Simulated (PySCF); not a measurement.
**hexafluoroethane (C2F6): NMR shifts at several levels of theory**

How much do the NMR shifts of hexafluoroethane (C2F6) (`FC(F)(F)C(F)(F)F`) depend on the level of theory, and what does each level cost?

Programs: PySCF 2.14.0, with density-fitted response routines of our own. Each step states its level of theory. These are calculated values for one molecule in the gas phase, unless marked as measured. Atoms are numbered from 0 throughout.

**The experiment to reproduce.**

M. E. Harding, PhD thesis, Mainz 2008 (Harding, Lenhart, Auer, Gauss, JCP 2008, 128, 244111) reports, for the gas: 19F shielding of F0, F2, F3, F5, F6, F7 282.6 ppm.

The results are compared with them further down.

## 1. Starting geometry

8 atoms, charge 0, multiplicity 1; geometry from: GFN2-xTB.

Bonds of the start (Å): F0–C1 1.33, C1–F2 1.33, C1–F3 1.33, C1–C4 1.56, C4–F5 1.33, C4–F6 1.33, C4–F7 1.33.

## 2. Relaxing the molecule at PBE0-D3(BJ)/def2-SVP

Job settings and geometry (Å):

```
{"job": {"xc": "PBE0", "basis": "def2-SVP", "d3": "d3bj", "grid": 1, "kind": "geom"}, "charge": 0, "multiplicity": 1}
F      1.399414    -0.292322    -1.031753
C      0.768188    -0.069173     0.114777
F      1.260261     1.038854     0.656012
F      1.016651    -1.083283     0.935154
C     -0.765759     0.072656    -0.122341
F     -1.020441     1.084735    -0.942958
F     -1.256428    -1.037790    -0.660153
F     -1.392828     0.295735     1.026698
```

Output:

```text
step   0  E = -674.12320619  max force = 0.005978
step   1  E = -674.12370545  max force = 0.003172
step   2  E = -674.12393771  max force = 0.000501
step   3  E = -674.12394941  max force = 0.000263
optimisation converged
```

Run time: 17 s. Hardware: 1 thread, shared host.

Step by step:

```
step  energy from step 0 (eV)  largest force component (eV/Å)
   0                   0.0000                          0.3074
   1                  -0.0136                          0.1631
   2                  -0.0199                          0.0258
   3                  -0.0202                          0.0135
```

Close pairs (by a distance rule), those that changed most:

```
 bond  before (Å)  after (Å)  change (Å)
C1–C4       1.559      1.543      -0.016
C4–F7       1.328      1.323      -0.004
F0–C1       1.328      1.323      -0.004
C4–F6       1.328      1.324      -0.004
C1–F3       1.328      1.324      -0.004
C1–F2       1.328      1.324      -0.004
C4–F5       1.328      1.324      -0.004
```

The end geometry stands in the next job.

```
                         at the end point                value
  point group (found at 0.08 Å tolerance)                  D3d
rotational constants (GHz, main isotopes)  2.859, 1.857, 1.856
                        dipole moment (D)                 0.00
```

## 3. NMR shieldings: B97-D/pcSseg-2

Job settings and geometry (Å):

```
{"job": {"kind": "nmr", "xc": "B97-D", "basis": "pcSseg-2", "pop": false}, "charge": 0, "multiplicity": 1}
F      1.389686    -0.297026    -1.013261
C      0.757388    -0.075488     0.127935
F      1.231334     1.030605     0.679267
F      0.969294    -1.094222     0.946169
C     -0.755110     0.077932    -0.134153
F     -0.967155     1.095587    -0.953563
F     -1.229240    -1.028888    -0.683944
F     -1.387139     0.300911     1.006985
```

Level: GIAO B97-D/pcSseg-2 NMR shielding, non-relativistic, gas phase.

Output:

```text
coarse grid: 8688 points
cycle   1  E = -674.9630787434  dE =  1.544e+00  |g| = 1.402e+00  |ddm| = 2.027e+00
cycle   2  E = -674.0492237149  dE =  9.139e-01  |g| = 2.885e+00  |ddm| = 1.528e+00
cycle   3  E = -675.2458040395  dE = -1.197e+00  |g| = 8.869e-02  |ddm| = 1.086e+00
cycle   4  E = -675.2468636949  dE = -1.060e-03  |g| = 4.401e-02  |ddm| = 9.042e-02
cycle   5  E = -675.2472269550  dE = -3.633e-04  |g| = 7.009e-03  |ddm| = 3.087e-02
cycle   6  E = -675.2472331342  dE = -6.179e-06  |g| = 8.780e-04  |ddm| = 2.621e-03
final grid: 92040 points
cycle   7  E = -675.2138045622  dE = -9.060e-05  |g| = 3.498e-02  |ddm| = 5.759e-02
cycle   8  E = -675.2134337148  dE =  3.708e-04  |g| = 6.183e-02  |ddm| = 3.125e-02
cycle   9  E = -675.2139639880  dE = -5.303e-04  |g| = 3.082e-03  |ddm| = 2.118e-02
cycle  10  E = -675.2139657384  dE = -1.750e-06  |g| = 1.601e-04  |ddm| = 1.860e-03
cycle  11  E = -675.2139657411  dE = -2.699e-09  |g| = 7.882e-05  |ddm| = 9.726e-05
cycle  12  E = -675.2139657419  dE = -8.381e-10  |g| = 1.764e-05  |ddm| = 3.445e-05
converged SCF energy = -675.2139657419

GIAO shielding tensors (ppm)
atom      isotropic    diamagn.    paramagn.     s11        s22        s33       span
  0 F      263.736     468.939    -205.202    191.804    260.754    338.651    146.847
  1 C       51.213     242.922    -191.709     34.616     59.498     59.524     24.908
  2 F      263.681     468.946    -205.265    191.677    260.553    338.813    147.137
  3 F      263.626     468.961    -205.335    191.573    260.478    338.826    147.253
  4 C       51.211     242.922    -191.711     34.614     59.499     59.521     24.907
  5 F      263.666     468.940    -205.275    191.645    260.554    338.799    147.154
  6 F      263.663     468.948    -205.286    191.646    260.522    338.820    147.174
  7 F      263.710     468.962    -205.253    191.752    260.704    338.672    146.920
```

It took 35 s on 1 thread, shared host.

Shifts follow as δ = σ(reference) − σ, with reference shieldings (ppm) from runs at the same level and on the same kind of geometry: 13C TMS 179.0, 19F CFCl3 154.2. The references are single molecules in the gas phase, so shifts against H2O, NH3, PH3, H3PO4 or CFCl3 are not on the usual liquid scales and can be off by tens of ppm. Atoms listed in one row are averaged.

```
                 atoms              environment  σ (ppm)  δ (ppm)   measured
                C1, C4               CF3 carbon     51.2    127.8          –
F0, F2, F3, F5, F6, F7  fluorine of a CF3 group    263.7   -109.5  282.6 (σ)
```

Measured values: gas, 300 K; M. E. Harding, PhD thesis, Mainz 2008 (Harding, Lenhart, Auer, Gauss, JCP 2008, 128, 244111). (σ) marks an absolute shielding.

## 4. Shielding tensors: LDA/pcSseg-2

The job, as its differences from that of step 3:

```diff
@@ -1,2 +1,2 @@
-{"job": {"kind": "nmr", "xc": "B97-D", "basis": "pcSseg-2", "pop": false}, "charge": 0, "multiplicity": 1}
+{"job": {"kind": "nmr", "xc": "LDA", "basis": "pcSseg-2", "pop": false}, "charge": 0, "multiplicity": 1}
 F      1.389686    -0.297026    -1.013261
```

Level: GIAO LDA/pcSseg-2 NMR shielding, non-relativistic, gas phase.

Output:

```text
coarse grid: 8688 points
cycle   1  E = -670.9744806796  dE =  1.482e+00  |g| = 1.164e+00  |ddm| = 2.133e+00
cycle   2  E = -670.2578885019  dE =  7.166e-01  |g| = 2.530e+00  |ddm| = 1.369e+00
cycle   3  E = -671.1748706412  dE = -9.170e-01  |g| = 5.176e-02  |ddm| = 9.486e-01
cycle   4  E = -671.1751979006  dE = -3.273e-04  |g| = 2.183e-02  |ddm| = 4.202e-02
cycle   5  E = -671.1752842454  dE = -8.634e-05  |g| = 4.665e-03  |ddm| = 1.568e-02
cycle   6  E = -671.1752869347  dE = -2.689e-06  |g| = 1.285e-03  |ddm| = 2.420e-03
final grid: 92040 points
cycle   7  E = -671.1524406791  dE = -1.027e-04  |g| = 2.828e-03  |ddm| = 2.647e-02
cycle   8  E = -671.1524394191  dE =  1.260e-06  |g| = 4.047e-03  |ddm| = 2.036e-03
cycle   9  E = -671.1524414369  dE = -2.018e-06  |g| = 7.919e-04  |ddm| = 1.534e-03
cycle  10  E = -671.1524415315  dE = -9.459e-08  |g| = 1.843e-04  |ddm| = 4.188e-04
cycle  11  E = -671.1524415371  dE = -5.598e-09  |g| = 4.658e-05  |ddm| = 1.090e-04
cycle  12  E = -671.1524415373  dE = -2.560e-10  |g| = 1.923e-05  |ddm| = 2.457e-05
converged SCF energy = -671.1524415373

GIAO shielding tensors (ppm)
atom      isotropic    diamagn.    paramagn.     s11        s22        s33       span
  0 F      251.671     467.293    -215.622    179.617    252.754    322.642    143.025
  1 C       45.505     243.179    -197.674     27.922     54.281     54.312     26.389
  2 F      251.605     467.301    -215.696    179.470    252.533    322.813    143.343
  3 F      251.555     467.314    -215.759    179.375    252.457    322.831    143.456
  4 C       45.503     243.179    -197.675     27.920     54.282     54.308     26.388
  5 F      251.599     467.295    -215.696    179.453    252.541    322.803    143.350
  6 F      251.585     467.304    -215.719    179.436    252.499    322.819    143.383
  7 F      251.642     467.314    -215.672    179.561    252.700    322.664    143.102
```

It took 28 s on 1 thread, shared host.

Key values: δ C1 134.8, F0 -113.4 ppm (means over like atoms).

## 5. Shielding tensors: PBE0/STO-3G

The job, as its differences from that of step 4:

```diff
@@ -1,2 +1,2 @@
-{"job": {"kind": "nmr", "xc": "LDA", "basis": "pcSseg-2", "pop": false}, "charge": 0, "multiplicity": 1}
+{"job": {"kind": "nmr", "xc": "PBE0", "basis": "STO-3G", "pop": true}, "charge": 0, "multiplicity": 1}
 F      1.389686    -0.297026    -1.013261
```

Method: GIAO PBE0/STO-3G NMR shielding, non-relativistic, gas phase.

Output:

```text
coarse grid: 8688 points
cycle   1  E = -664.7856663968  dE =  1.830e+00  |g| = 1.052e+00  |ddm| = 3.893e+00
cycle   2  E = -664.7078645276  dE =  7.780e-02  |g| = 1.274e+00  |ddm| = 2.892e+00
cycle   3  E = -665.1318156169  dE = -4.240e-01  |g| = 1.301e-02  |ddm| = 1.591e+00
cycle   4  E = -665.1318883823  dE = -7.277e-05  |g| = 8.601e-04  |ddm| = 2.853e-02
cycle   5  E = -665.1318889882  dE = -6.058e-07  |g| = 1.180e-04  |ddm| = 3.126e-03
final grid: 92040 points
cycle   6  E = -665.0555779683  dE = -3.814e-06  |g| = 2.299e-03  |ddm| = 7.167e-03
cycle   7  E = -665.0555780245  dE = -5.626e-08  |g| = 2.274e-03  |ddm| = 5.594e-03
cycle   8  E = -665.0555794587  dE = -1.434e-06  |g| = 3.283e-05  |ddm| = 2.796e-03
cycle   9  E = -665.0555794591  dE = -3.417e-10  |g| = 2.170e-05  |ddm| = 9.536e-05
converged SCF energy = -665.0555794591

GIAO shielding tensors (ppm)
atom      isotropic    diamagn.    paramagn.     s11        s22        s33       span
  0 F      404.569     453.761     -49.191    363.918    420.175    429.614     65.696
  1 C      147.070     255.030    -107.959    118.753    161.222    161.236     42.483
  2 F      404.441     453.767     -49.326    364.021    419.950    429.351     65.329
  3 F      404.413     453.774     -49.360    364.046    419.895    429.298     65.252
  4 C      147.069     255.030    -107.960    118.751    161.222    161.235     42.484
  5 F      404.444     453.764     -49.320    364.019    419.955    429.358     65.339
  6 F      404.428     453.769     -49.341    364.031    419.924    429.328     65.297
  7 F      404.544     453.772     -49.228    363.939    420.128    429.566     65.627
```

Wall time 2.2 s (1 thread, shared host).

This run: δ C1 87.6, F0 -100.1 ppm (means over like atoms).

## 6. NMR shieldings: PBE0/6-31G

The job, as its differences from that of step 5:

```diff
@@ -1,2 +1,2 @@
-{"job": {"kind": "nmr", "xc": "PBE0", "basis": "STO-3G", "pop": true}, "charge": 0, "multiplicity": 1}
+{"job": {"kind": "nmr", "xc": "PBE0", "basis": "6-31G", "pop": true}, "charge": 0, "multiplicity": 1}
 F      1.389686    -0.297026    -1.013261
```

Method: GIAO PBE0/6-31G NMR shielding, non-relativistic, gas phase.

Output:

```text
coarse grid: 8688 points
cycle   1  E = -674.1000271339  dE =  1.857e+00  |g| = 1.229e+00  |ddm| = 2.956e+00
cycle   2  E = -673.7115334217  dE =  3.885e-01  |g| = 2.015e+00  |ddm| = 2.510e+00
cycle   3  E = -674.4154269702  dE = -7.039e-01  |g| = 3.736e-02  |ddm| = 1.459e+00
cycle   4  E = -674.4157286633  dE = -3.017e-04  |g| = 4.339e-03  |ddm| = 4.610e-02
cycle   5  E = -674.4157328972  dE = -4.234e-06  |g| = 9.180e-04  |ddm| = 4.743e-03
final grid: 92040 points
cycle   6  E = -674.4351963912  dE = -1.481e-05  |g| = 7.270e-03  |ddm| = 1.510e-02
cycle   7  E = -674.4351872404  dE =  9.151e-06  |g| = 1.046e-02  |ddm| = 1.237e-02
cycle   8  E = -674.4352060076  dE = -1.877e-05  |g| = 1.722e-04  |ddm| = 7.060e-03
cycle   9  E = -674.4352060142  dE = -6.575e-09  |g| = 5.333e-05  |ddm| = 2.038e-04
cycle  10  E = -674.4352060147  dE = -5.048e-10  |g| = 2.300e-05  |ddm| = 5.666e-05
converged SCF energy = -674.4352060147

GIAO shielding tensors (ppm)
atom      isotropic    diamagn.    paramagn.     s11        s22        s33       span
  0 F      283.107     472.705    -189.598    212.960    278.674    357.687    144.727
  1 C       76.859     240.653    -163.794     64.262     83.141     83.174     18.912
  2 F      283.018     472.714    -189.696    212.786    278.437    357.832    145.046
  3 F      282.978     472.724    -189.746    212.700    278.371    357.864    145.164
  4 C       76.858     240.650    -163.792     64.260     83.143     83.170     18.910
  5 F      283.017     472.705    -189.689    212.775    278.447    357.828    145.053
  6 F      283.002     472.715    -189.713    212.755    278.407    357.842    145.088
  7 F      283.080     472.724    -189.644    212.906    278.622    357.712    144.806
```

Wall time 4.5 s (1 thread, shared host).

Key values: δ C1 122.7, F0 -105.7 ppm (means over like atoms).

## 7. NMR shieldings: PBE0/6-31G*

The job, as its differences from that of step 6:

```diff
@@ -1,2 +1,2 @@
-{"job": {"kind": "nmr", "xc": "PBE0", "basis": "6-31G", "pop": true}, "charge": 0, "multiplicity": 1}
+{"job": {"kind": "nmr", "xc": "PBE0", "basis": "6-31G*", "pop": true}, "charge": 0, "multiplicity": 1}
 F      1.389686    -0.297026    -1.013261
```

Method: GIAO PBE0/6-31G* NMR shielding, non-relativistic, gas phase.

Output:

```text
coarse grid: 8688 points
cycle   1  E = -674.3395935872  dE =  1.588e+00  |g| = 1.240e+00  |ddm| = 2.907e+00
cycle   2  E = -673.9897294665  dE =  3.499e-01  |g| = 1.972e+00  |ddm| = 1.717e+00
cycle   3  E = -674.6019325093  dE = -6.122e-01  |g| = 2.532e-02  |ddm| = 1.078e+00
cycle   4  E = -674.6020568358  dE = -1.243e-04  |g| = 7.495e-03  |ddm| = 2.830e-02
cycle   5  E = -674.6020670611  dE = -1.023e-05  |g| = 9.043e-04  |ddm| = 5.506e-03
cycle   6  E = -674.6020671799  dE = -1.187e-07  |g| = 3.381e-04  |ddm| = 7.187e-04
final grid: 92040 points
cycle   7  E = -674.6208715431  dE = -2.349e-05  |g| = 7.625e-03  |ddm| = 1.586e-02
cycle   8  E = -674.6208619136  dE =  9.630e-06  |g| = 1.102e-02  |ddm| = 1.022e-02
cycle   9  E = -674.6208811523  dE = -1.924e-05  |g| = 1.246e-04  |ddm| = 5.787e-03
cycle  10  E = -674.6208811547  dE = -2.387e-09  |g| = 4.006e-05  |ddm| = 8.878e-05
cycle  11  E = -674.6208811550  dE = -2.328e-10  |g| = 1.771e-05  |ddm| = 3.145e-05
converged SCF energy = -674.6208811550

GIAO shielding tensors (ppm)
atom      isotropic    diamagn.    paramagn.     s11        s22        s33       span
  0 F      296.797     471.716    -174.919    229.525    297.212    363.653    134.129
  1 C       78.163     241.142    -162.979     66.246     84.108     84.134     17.887
  2 F      296.725     471.732    -175.007    229.377    297.000    363.797    134.420
  3 F      296.689     471.746    -175.058    229.302    296.945    363.818    134.517
  4 C       78.162     241.139    -162.978     66.245     84.110     84.131     17.886
  5 F      296.722     471.721    -174.999    229.367    297.012    363.789    134.422
  6 F      296.710     471.734    -175.024    229.349    296.975    363.805    134.456
  7 F      296.773     471.742    -174.969    229.477    297.167    363.675    134.198
```

Run time: 7.6 s. Hardware: 1 thread, shared host.

This run: δ C1 116.0, F0 -97.8 ppm (means over like atoms).

## 8. NMR shieldings: PBE0/6-311+G(2d,p)

The job, as its differences from that of step 7:

```diff
@@ -1,2 +1,2 @@
-{"job": {"kind": "nmr", "xc": "PBE0", "basis": "6-31G*", "pop": true}, "charge": 0, "multiplicity": 1}
+{"job": {"kind": "nmr", "xc": "PBE0", "basis": "6-311+G(2d,p)", "pop": true}, "charge": 0, "multiplicity": 1}
 F      1.389686    -0.297026    -1.013261
```

With the program's defaults for keys left out, this is: GIAO PBE0/6-311+G(2d,p) NMR shielding, non-relativistic, gas phase.

Output:

```text
coarse grid: 8688 points
cycle   1  E = -674.5841006745  dE =  1.633e+00  |g| = 1.226e+00  |ddm| = 2.639e+00
cycle   2  E = -674.2421912196  dE =  3.419e-01  |g| = 1.992e+00  |ddm| = 1.517e+00
cycle   3  E = -674.8253579643  dE = -5.832e-01  |g| = 4.105e-02  |ddm| = 9.147e-01
cycle   4  E = -674.8255738427  dE = -2.159e-04  |g| = 1.930e-02  |ddm| = 3.902e-02
cycle   5  E = -674.8256222398  dE = -4.840e-05  |g| = 2.683e-03  |ddm| = 1.073e-02
cycle   6  E = -674.8256234858  dE = -1.246e-06  |g| = 5.431e-04  |ddm| = 2.292e-03
final grid: 92040 points
cycle   7  E = -674.8572113624  dE = -5.936e-05  |g| = 3.253e-03  |ddm| = 3.119e-02
cycle   8  E = -674.8572101509  dE =  1.212e-06  |g| = 4.465e-03  |ddm| = 4.081e-03
cycle   9  E = -674.8572132111  dE = -3.060e-06  |g| = 3.038e-04  |ddm| = 2.173e-03
cycle  10  E = -674.8572132216  dE = -1.055e-08  |g| = 1.104e-04  |ddm| = 2.539e-04
cycle  11  E = -674.8572132236  dE = -1.926e-09  |g| = 1.851e-05  |ddm| = 7.463e-05
cycle  12  E = -674.8572132236  dE = -3.547e-11  |g| = 7.900e-06  |ddm| = 1.415e-05
converged SCF energy = -674.8572132236

GIAO shielding tensors (ppm)
atom      isotropic    diamagn.    paramagn.     s11        s22        s33       span
  0 F      273.047     464.267    -191.220    199.311    271.344    348.486    149.175
  1 C       66.155     244.899    -178.744     51.982     73.228     73.254     21.271
  2 F      272.979     464.284    -191.305    199.165    271.127    348.643    149.478
  3 F      272.936     464.291    -191.355    199.084    271.064    348.662    149.578
  4 C       66.153     244.894    -178.741     51.980     73.229     73.251     21.271
  5 F      272.976     464.273    -191.297    199.153    271.138    348.635    149.482
  6 F      272.961     464.281    -191.320    199.135    271.098    348.649    149.514
  7 F      273.021     464.286    -191.265    199.260    271.295    348.507    149.246
```

It took 20 s on 1 thread, shared host.

This run: δ C1 120.3, F0 -98.2 ppm (means over like atoms).

## 9. Comparing the runs: NMR shifts

Shifts (ppm), means over like atoms, with basis size and wall time:

```
               run     C1      F0  functions   time
    B97-D/pcSseg-2  127.8  -109.5        288   35 s
      LDA/pcSseg-2  134.8  -113.4        288   28 s
       PBE0/STO-3G   87.6  -100.1         40  2.2 s
        PBE0/6-31G  122.7  -105.7         72  4.5 s
       PBE0/6-31G*  116.0   -97.8        112  7.6 s
PBE0/6-311+G(2d,p)  120.3   -98.2        216   20 s
```

## 10. Outcome

| quantity | value |
| --- | --- |
| point group | D3d |
| rotational constants (main isotopes) | 2.86, 1.86, 1.86 GHz |
| 13C shifts against TMS (B97-D/pcSseg-2, means over atoms taken as alike) | 127.8 ppm |
| 19F shifts against CFCl3 (B97-D/pcSseg-2, means over atoms taken as alike) | -109.5 ppm |
| measured, and computed on the same scale | F0 σ 282.6, 263.7 ppm |
| range of the shift of C1 | 87.6 to 134.8 ppm |
| property runs in this session | 6, of which 0 failed and 1 gave unsound results |

In words: Single values in the summary come from the first run of each kind that ended normally (B97-D/pcSseg-2), which need not be the best level. The optimisation took 3 steps and gained 0.020 eV; among the close pairs (by a distance rule), C1–C4 changed most, from 1.559 to 1.543 Å. At B97-D/pcSseg-2: The largest span, 147 ppm, is at F0, F2, F3, F5, F6, F7, where the paramagnetic term is -205 ppm. The one measured 19F shielding is missed by -18.9 ppm (computed less measured, unscaled). Vibration and temperature are missing from the calculation, so part of the miss against the measured shifts is not the functional's. Across the 6 runs the shift of C1 (with its like atoms) moves most, between 87.6 (PBE0/STO-3G) and 134.8 ppm (LDA/pcSseg-2). A minimal basis is unusable for shieldings, so that end is no result. For the one measured 19F shielding, PBE0/6-31G misses least (0.43 ppm, 4.5 s) and PBE0/STO-3G most (121.87 ppm, 2.2 s). One molecule ranks no method: errors cancel, and vibration and temperature are missing from all runs.
